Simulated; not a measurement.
# Mn in [Ar] 3d5 4s2: an all-electron calculation

Wanted: eigenvalues, radial structure and energy terms of neutral manganese.

The numbers are computed with a radial shooting solver on a logarithmic mesh, Libxc functionals (Dirac Kohn-Sham, PBE, spin-unpolarised, spherical densities, finite nucleus; open shells fill j = l - 1/2 first), except any that are marked as measured or tabulated.

### Step 1. Starting point

| Item | Value |
| --- | --- |
| element | manganese (Z = 25) |
| charge | 0 |
| electrons | 25 |
| configuration | [Ar] 3d5 4s2 |
| nuclear rms radius | 3.7057 fm |

### Step 2. Self-consistent calculation

Settings of this run:

```text
Z 25
configuration [Ar] 3d5 4s2 4p0 5s0 4d0 4f0
relativity Dirac
functional pbe,pbe
spin unpolarised
j_filling energy
nucleus finite rms 3.7057 fm
c 137.035999084
```

On the command line:

```sh
$ python run_ks.py task.json out
```

All runs below come from this command, one after another.

Q: Predict the outcome of this run.

The runs gave:

| quantity | value |
| --- | --- |
| total energy | -1158.32095 hartree |
| exchange-correlation share of it | 4.49 % |
| −T/E | 1.0128 |
| highest occupied level | 4s1/2, -5.103 eV |
| most extended occupied level | 4s1/2, <r> = 3.10 bohr |
| radius at density 0.001 e/bohr³ | 4.54 bohr |
| maxima of the radial density | 3 |
| ionisation energy, NIST | 7.434 (exp.) eV |

What this shows: The radial density shows 3 maxima for 4 occupied principal shells; where shells overlap, one shows as a shoulder or not at all. Relativity lifts −T/E to 1.013. The top level binds by 5.103 eV, 69 % of the NIST ionisation energy of 7.434 eV; the potential of a semilocal functional falls off too fast, so its top eigenvalue is too shallow. Spin polarisation and multiplet splitting are left out.

**Sources of the measured values.**

From NIST: ionisation energy of Mn 7.43404 eV.

Time and hardware: the run behind this took 0.11 s of wall time on one thread (processor not recorded).
